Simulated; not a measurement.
**C2H6InN: one molecule under many settings**

Aim: run C2H6InN under a spread of inputs, and see what each costs and gives.

Program: an electronic-structure code, Gaussian basis. Level of theory: the settings change from run to run. These are calculated values, not measurements.

## Step 1: The relaxed structure

An earlier PBE0-D4 in a triple-zeta def2 set relaxation fixed the geometry. In takes a core potential in def2 sets; no spin-orbit term is included.

SMILES `C/C=[N]\[InH2]`, 10 atoms, charge 0, spin multiplicity 1.

Atoms are counted from 1 here; the program's logs count them from 0.

Bond lengths: C1–C2 1.500 Å, C1–H5 1.095 Å, C1–H6 1.092 Å, C1–H7 1.095 Å, C2–N3 1.249 Å, C2–H8 1.106 Å, N3–In4 2.028 Å, In4–H9 1.714 Å, In4–H10 1.714 Å. Angles: C2–C1–H5 110.2°, C2–C1–H6 111.1°, C2–C1–H7 110.2°, H5–C1–H6 109.3°, H5–C1–H7 106.7°, H6–C1–H7 109.3°, C1–C2–N3 128.2°, C1–C2–H8 113.2°, N3–C2–H8 118.6°, C2–N3–In4 141.0°, N3–In4–H9 115.1°, N3–In4–H10 115.1°, H9–In4–H10 128.7°.

## Step 2: BLYP/def2-TZVPD

This run has charge -1, multiplicity 2, atoms shaken by 0.08 Å.

Contents of in.yaml:

```yaml
crystal:
  periodic: [false, false, false]
  atoms:
    - {symbol: C, position_ang: [1.206593, -0.901845, -0.251089]}
    - {symbol: C, position_ang: [-0.153361, -0.972724, 0.389986]}
    - {symbol: N, position_ang: [-1.095495, -0.184850, 0.469074]}
    - {symbol: In, position_ang: [-1.156381, 2.132639, 0.097835]}
    - {symbol: H, position_ang: [1.350221, -1.651504, -1.027842]}
    - {symbol: H, position_ang: [1.315179, 0.024676, -0.630866]}
    - {symbol: H, position_ang: [1.972974, -1.233367, 0.408870]}
    - {symbol: H, position_ang: [-0.430124, -2.030403, 0.938941]}
    - {symbol: H, position_ang: [-0.766614, 3.016257, 1.232922]}
    - {symbol: H, position_ang: [-2.095400, 2.153140, -1.462436]}
basis:
  gaussian: {orbitals: def2-TZVPD}
total_charge: -1
magnetization: {spin_polarized: true, initial_magnetization: 1}
hamiltonian: {xc: {name: BLYP}}
output: {forces: true}
```

Command:

```bash
> dft run in.yaml --threads 4 --pin off --events-out ev --progress --plain --max-ram 10444MiB
```

The program printed, shortened:

```text
Functional definition: BLYP
  name "BLYP"
  cite "Becke, Phys. Rev. A 38, 3098 (1988) doi:10.1103/PhysRevA.38.3098"
  cite "Lee, Yang & Parr, Phys. Rev. B 37, 785 (1988) doi:10.1103/PhysRevB.37.785"
[...]
1264 factors; their error is unknown
[...]
mean field -8832.24912199 eV, -324.5791685197 hartree, gradient 4.8e-5 eV, S^2 0.751302; 4 other end points of the search recorded, 0 dependent functions left out
[...]
reference -8832.24951991 eV, -324.5791831430 hartree; 24, 23 occupied and 197, 198 virtual orbitals, 1264 factors
Total energy: -8832.24951991 eV, -324.5791831430 hartree
Atom 0 at     1.206593    -0.901845    -0.251089 Å, force    -0.953768    -3.007668     0.723570 eV/Å
Atom 1 at    -0.153361    -0.972724     0.389986 Å, force    -0.396733    -2.957337     1.093076 eV/Å
Atom 2 at    -1.095495    -0.184850     0.469074 Å, force    -1.066254     2.565820     0.136012 eV/Å
Atom 3 at    -1.156381     2.132639     0.097835 Å, force    -1.042633    -3.400792    -4.389983 eV/Å
Atom 4 at     1.350221    -1.651504    -1.027842 Å, force    -0.515112    -0.262250    -0.708795 eV/Å
Atom 5 at     1.315179     0.024676    -0.630866 Å, force     0.875523     3.382486    -1.307848 eV/Å
Atom 6 at     1.972974    -1.233367     0.408870 Å, force     0.976565     0.246040     1.230498 eV/Å
Atom 7 at    -0.430124    -2.030403     0.938941 Å, force     1.015863     0.822828    -0.934647 eV/Å
Atom 8 at    -0.766614     3.016257     1.232922 Å, force     0.912860     2.478842     3.448568 eV/Å
Atom 9 at    -2.095400     2.153140    -1.462436 Å, force     0.193688     0.132031     0.709550 eV/Å
Dipole moment:     0.315936    -0.115140     0.106349 e Å
```

Run time: 3.4 s. Hardware: 4 threads of Intel Xeon 6975P-C, shared host; peak memory 0.47 GiB.

Largest force 5.650 eV/Å, ⟨S²⟩ 0.751.

## Step 3: CCSD/def2-mTZVPP

This run has density fitting with def2-universal-jkfit, a grid of angular degree 23.

Contents of in.yaml:

```yaml
crystal:
  periodic: [false, false, false]
  atoms:
    - {symbol: C, position_ang: [1.187898, -0.973633, -0.249425]}
    - {symbol: C, position_ang: [-0.168463, -1.009256, 0.390614]}
    - {symbol: N, position_ang: [-1.000665, -0.083287, 0.490206]}
    - {symbol: In, position_ang: [-1.251555, 1.869366, 0.001693]}
    - {symbol: H, position_ang: [1.247266, -1.716810, -1.051240]}
    - {symbol: H, position_ang: [1.403934, 0.015720, -0.658113]}
    - {symbol: H, position_ang: [1.958093, -1.238298, 0.482372]}
    - {symbol: H, position_ang: [-0.424005, -1.998471, 0.815245]}
    - {symbol: H, position_ang: [-0.852449, 2.985533, 1.239656]}
    - {symbol: H, position_ang: [-2.100044, 2.149145, -1.461017]}
basis:
  gaussian: {orbitals: def2-mTZVPP, fitting: {mean_field: def2-universal-jkfit}, final_grid: {core_spheres: 8, valence_spheres: 7, degree: 23}}
hamiltonian: {xc: {name: HF}}
correlation: {method: ccsd}
```

Launched as before.

The program printed, shortened:

```text
Functional definition: HF
  name "HF"
  cite "Fock, Z. Phys. 61, 126 (1930) doi:10.1007/BF01340294"
  parent pbe
[...]
553 factors; integrals over basis functions are off by at most 4.6e-1 eV
[...]
mean field -8786.06042946 eV, -322.8817653769 hartree, gradient 2.0e-6 eV, S^2 0.000000; 0 other end points of the search recorded, 0 dependent functions left out
7 core orbitals not correlated: weight in the atoms' cores, before any rotation towards them, 1.000 or more for the frozen orbitals, at most 0.000 for the correlated occupied ones
reference -8786.06042946 eV, -322.8817653769 hartree; 16, 16 occupied and 105, 105 virtual orbitals, 553 factors
second order -16.37335465 eV of doubles, -0.00000000 eV of singles
cycle   1  -16.71762836 eV  change   -3.4e-1 eV  update   1.1e-1
[...]
cycle  11  -17.41776483 eV  change   -3.5e-6 eV  update   1.1e-5
Total energy: -8803.47819429 eV, -323.5218564283 hartree
```

Run time: 1.9 s. Hardware: 4 threads of Intel Xeon 6975P-C, shared host; peak memory 0.75 GiB.

T1 0.016.

## Step 4: r2SCAN50/def2-SVPD

This run has unrestricted orbitals, coordinates scaled by 0.96, high accuracy.

Contents of in.yaml:

```yaml
crystal:
  periodic: [false, false, false]
  atoms:
    - {symbol: C, position_ang: [1.140382, -0.934687, -0.239448]}
    - {symbol: C, position_ang: [-0.161725, -0.968886, 0.374989]}
    - {symbol: N, position_ang: [-0.960638, -0.079956, 0.470598]}
    - {symbol: In, position_ang: [-1.201493, 1.794591, 0.001625]}
    - {symbol: H, position_ang: [1.197376, -1.648138, -1.009191]}
    - {symbol: H, position_ang: [1.347777, 0.015091, -0.631788]}
    - {symbol: H, position_ang: [1.879769, -1.188766, 0.463077]}
    - {symbol: H, position_ang: [-0.407045, -1.918532, 0.782635]}
    - {symbol: H, position_ang: [-0.818351, 2.866112, 1.190069]}
    - {symbol: H, position_ang: [-2.016042, 2.063179, -1.402576]}
basis:
  gaussian: {orbitals: def2-SVPD}
magnetization: {spin_polarized: true, initial_magnetization: 0}
hamiltonian: {xc: {name: r2SCAN50}}
accuracy: high
output: {forces: true}
```

Launched as before.

The program printed, shortened:

```text
Functional definition: r2SCAN50
  name "r2SCAN50"
  cite "Bursch, Neugebauer, Ehlert & Grimme, J. Chem. Phys. 156, 134105 (2022) doi:10.1063/5.0086040"
  cite "Furness, Kaplan, Ning, Perdew & Sun, J. Phys. Chem. Lett. 11, 8208 (2020) doi:10.1021/acs.jpclett.0c02405"
  cite "Furness, Kaplan, Ning, Perdew & Sun, J. Phys. Chem. Lett. 11, 9248 (2020) doi:10.1021/acs.jpclett.0c03077"
  parent r2scan
[...]
3043 factors; integrals over basis functions are off by at most 3.2e-9 eV
[...]
mean field -8828.34199301 eV, -324.4355841781 hartree, gradient 4.6e-8 eV, S^2 0.000000; 0 other end points of the search recorded, 0 dependent functions left out
[...]
reference -8828.34199709 eV, -324.4355843280 hartree; 23, 23 occupied and 117, 117 virtual orbitals, 3043 factors
Total energy: -8828.34199709 eV, -324.4355843280 hartree
Atom 0 at     1.140382    -0.934687    -0.239448 Å, force     0.301287     0.029367    -0.149091 eV/Å
Atom 1 at    -0.161725    -0.968886     0.374989 Å, force     1.419517    -2.150577     0.006915 eV/Å
Atom 2 at    -0.960638    -0.079956     0.470598 Å, force    -2.673881     1.900058     0.653260 eV/Å
Atom 3 at    -1.201493     1.794591     0.001625 Å, force    -0.217894     0.954170    -0.194783 eV/Å
Atom 4 at     1.197376    -1.648138    -1.009191 Å, force     0.126681    -1.114311    -1.204996 eV/Å
Atom 5 at     1.347777     0.015091    -0.631788 Å, force     0.373423     1.500544    -0.641069 eV/Å
Atom 6 at     1.879769    -1.188766     0.463077 Å, force     1.182156    -0.404432     1.072105 eV/Å
Atom 7 at    -0.407045    -1.918532     0.782635 Å, force    -0.337242    -1.558867     0.638680 eV/Å
Atom 8 at    -0.818351     2.866112     1.190069 Å, force     0.249870     0.647492     0.638200 eV/Å
Atom 9 at    -2.016042     2.063179    -1.402576 Å, force    -0.423916     0.196557    -0.819221 eV/Å
Dipole moment:     0.341325    -0.058830    -0.139877 e Å
```

Wall time 8.5 s (4 threads of Intel Xeon 6975P-C, shared host); peak memory 1.1 GiB.

Largest force 3.345 eV/Å, dipole 1.79 D, ⟨S²⟩ 0.000.

## Step 5: HSE06/def2-TZVPD

This run has charge +1, multiplicity 2, atoms shaken by 0.03 Å, density fitting with def2-universal-jkfit, D4 dispersion.

Contents of in.yaml:

```yaml
crystal:
  periodic: [false, false, false]
  atoms:
    - {symbol: C, position_ang: [1.198411, -0.960229, -0.275064]}
    - {symbol: C, position_ang: [-0.179039, -1.042578, 0.327672]}
    - {symbol: N, position_ang: [-1.035889, -0.114512, 0.501742]}
    - {symbol: In, position_ang: [-1.289483, 1.893382, 0.043006]}
    - {symbol: H, position_ang: [1.229122, -1.686105, -0.999660]}
    - {symbol: H, position_ang: [1.322549, 0.012449, -0.673290]}
    - {symbol: H, position_ang: [1.960173, -1.248656, 0.419940]}
    - {symbol: H, position_ang: [-0.424775, -1.967243, 0.804455]}
    - {symbol: H, position_ang: [-0.864347, 3.066352, 1.238126]}
    - {symbol: H, position_ang: [-2.079136, 2.141686, -1.481088]}
basis:
  gaussian: {orbitals: def2-TZVPD, fitting: {mean_field: def2-universal-jkfit}}
total_charge: 1
magnetization: {spin_polarized: true, initial_magnetization: 1}
hamiltonian: {xc: {name: HSE06}, dispersion: d4}
output: {forces: true}
```

Same command.

The program printed:

```text
Functional definition: HSE06
  name "HSE06"
  cite "Heyd, Scuseria & Ernzerhof, J. Chem. Phys. 118, 8207 (2003) doi:10.1063/1.1564060"
  cite "Krukau, Vydrov, Izmaylov & Scuseria, J. Chem. Phys. 125, 224106 (2006) doi:10.1063/1.2404663"
  cite "Heyd & Scuseria, J. Chem. Phys. 120, 7274 (2004) doi:10.1063/1.1668634"
  cite "Ernzerhof & Perdew, J. Chem. Phys. 109, 3313 (1998) doi:10.1063/1.476928"
  cite "Perdew, Burke & Ernzerhof, Phys. Rev. Lett. 77, 3865 (1996) doi:10.1103/PhysRevLett.77.3865"
  parent pbe
  parameter a = 0.25
  parameter omega = 0.11/bohr
  # The whole range is PBE's own exchange, as in plane waves. The composition of these papers is wPBEh.
  exchange = pbe_x - a*pbe_x_sr(omega) + a*exact_x_sr(omega)
  correlation = pbe_c
553 factors; integrals over basis functions are off by at most 6.9e-1 eV
553 factors; integrals over basis functions are off by at most 6.6e-7 eV
mean field evaluation 1: about -8782.0991 eV, gradient 8.2e1 eV
mean field evaluation 2: about -8365.2011 eV, gradient 2.1e2 eV
mean field evaluation 4: about -8819.7478 eV, gradient 2.7e1 eV
mean field evaluation 8: about -8823.0732 eV, gradient 3.6e-1 eV
mean field evaluation 16: about -8823.0765 eV, gradient 7.1e-4 eV
mean field -8823.07646395 eV, -324.2420795541 hartree, gradient 4.7e-5 eV, S^2 0.761054; 0 other end points of the search recorded, 0 dependent functions left out
the calculation of the forces begins
reference -8823.07651581 eV, -324.2420814599 hartree; 23, 22 occupied and 198, 199 virtual orbitals, 553 factors
Total energy: -8823.20105077 eV, -324.2466580352 hartree
Atom 0 at     1.198411    -0.960229    -0.275064 Å, force    -1.624720     1.152257     1.384562 eV/Å
Atom 1 at    -0.179039    -1.042578     0.327672 Å, force    -0.915336     2.054563     1.096945 eV/Å
Atom 2 at    -1.035889    -0.114512     0.501742 Å, force     2.405108    -2.757495    -0.643441 eV/Å
Atom 3 at    -1.289483     1.893382     0.043006 Å, force    -0.928996     2.394093    -0.422990 eV/Å
Atom 4 at     1.229122    -1.686105    -0.999660 Å, force     0.081981    -1.752846    -2.218140 eV/Å
Atom 5 at     1.322549     0.012449    -0.673290 Å, force     0.644504     0.900162    -0.520093 eV/Å
Atom 6 at     1.960173    -1.248656     0.419940 Å, force     0.350676     0.096849     0.845227 eV/Å
Atom 7 at    -0.424775    -1.967243     0.804455 Å, force    -0.444617    -1.099595     0.281666 eV/Å
Atom 8 at    -0.864347     3.066352     1.238126 Å, force     0.127751    -0.576875    -0.077240 eV/Å
Atom 9 at    -2.079136     2.141686    -1.481088 Å, force     0.303648    -0.411113     0.273505 eV/Å
Dipole moment:     0.547812    -0.893129     0.033248 e Å
```

Run time: 2.9 s. Hardware: 4 threads of Intel Xeon 6975P-C, shared host; peak memory 0.7 GiB.

Largest force 3.715 eV/Å, ⟨S²⟩ 0.761.

## Step 6: wB97/def2-mTZVPP

Options: charge -1, multiplicity 2.

Contents of in.yaml:

```yaml
crystal:
  periodic: [false, false, false]
  atoms:
    - {symbol: C, position_ang: [1.187898, -0.973633, -0.249425]}
    - {symbol: C, position_ang: [-0.168463, -1.009256, 0.390614]}
    - {symbol: N, position_ang: [-1.000665, -0.083287, 0.490206]}
    - {symbol: In, position_ang: [-1.251555, 1.869366, 0.001693]}
    - {symbol: H, position_ang: [1.247266, -1.716810, -1.051240]}
    - {symbol: H, position_ang: [1.403934, 0.015720, -0.658113]}
    - {symbol: H, position_ang: [1.958093, -1.238298, 0.482372]}
    - {symbol: H, position_ang: [-0.424005, -1.998471, 0.815245]}
    - {symbol: H, position_ang: [-0.852449, 2.985533, 1.239656]}
    - {symbol: H, position_ang: [-2.100044, 2.149145, -1.461017]}
basis:
  gaussian: {orbitals: def2-mTZVPP}
total_charge: -1
magnetization: {spin_polarized: true, initial_magnetization: 1}
hamiltonian: {xc: {name: wB97}}
output: {forces: true}
```

The command is unchanged.

The program printed, shortened:

```text
Functional definition: wB97
  name "wB97"
  cite "Chai & Head-Gordon, J. Chem. Phys. 128, 084106 (2008) doi:10.1063/1.2834918"
  cite "Becke, J. Chem. Phys. 107, 8554 (1997) doi:10.1063/1.475007"
[...]
  # The coefficients of nought are those of the uniform gas.
[...]
      + integral(e_c_pw_opposite_spin*poly(b97_u_opposite, 1, cos1, cos2, cos3, cos4))
1234 factors; their error is unknown
429 factors; integrals over basis functions are off by at most 2.5e-5 eV
[...]
mean field -8835.49546539 eV, -324.6984694392 hartree, gradient 7.8e-5 eV, S^2 0.752197; 0 other end points of the search recorded, 0 dependent functions left out
[...]
reference -8835.49546068 eV, -324.6984692660 hartree; 24, 23 occupied and 104, 105 virtual orbitals, 1234 factors
Total energy: -8835.49546068 eV, -324.6984692660 hartree
Atom 0 at     1.187898    -0.973633    -0.249425 Å, force     0.444402    -0.086301    -0.179237 eV/Å
Atom 1 at    -0.168463    -1.009256     0.390614 Å, force    -0.480915     0.434166     0.088365 eV/Å
Atom 2 at    -1.000665    -0.083287     0.490206 Å, force    -0.162129    -1.482235     0.534058 eV/Å
Atom 3 at    -1.251555     1.869366     0.001693 Å, force     0.588520     1.391471    -0.703181 eV/Å
Atom 4 at     1.247266    -1.716810    -1.051240 Å, force     0.006271    -0.051306    -0.088859 eV/Å
Atom 5 at     1.403934     0.015720    -0.658113 Å, force    -0.053134     0.111496    -0.009665 eV/Å
Atom 6 at     1.958093    -1.238298     0.482372 Å, force     0.078195    -0.002934     0.066128 eV/Å
Atom 7 at    -0.424005    -1.998471     0.815245 Å, force     0.038854    -0.301851     0.075953 eV/Å
Atom 8 at    -0.852449     2.985533     1.239656 Å, force    -0.197731     0.015262     0.178378 eV/Å
Atom 9 at    -2.100044     2.149145    -1.461017 Å, force    -0.262333    -0.027768     0.038061 eV/Å
Dipole moment:     0.413553    -0.571463    -0.014965 e Å
```

Run time: 3.5 s. Hardware: 4 threads of Intel Xeon 6975P-C, shared host; peak memory 0.39 GiB.

Largest force 1.666 eV/Å, ⟨S²⟩ 0.752.

(Part 1 of 2 ends here.)
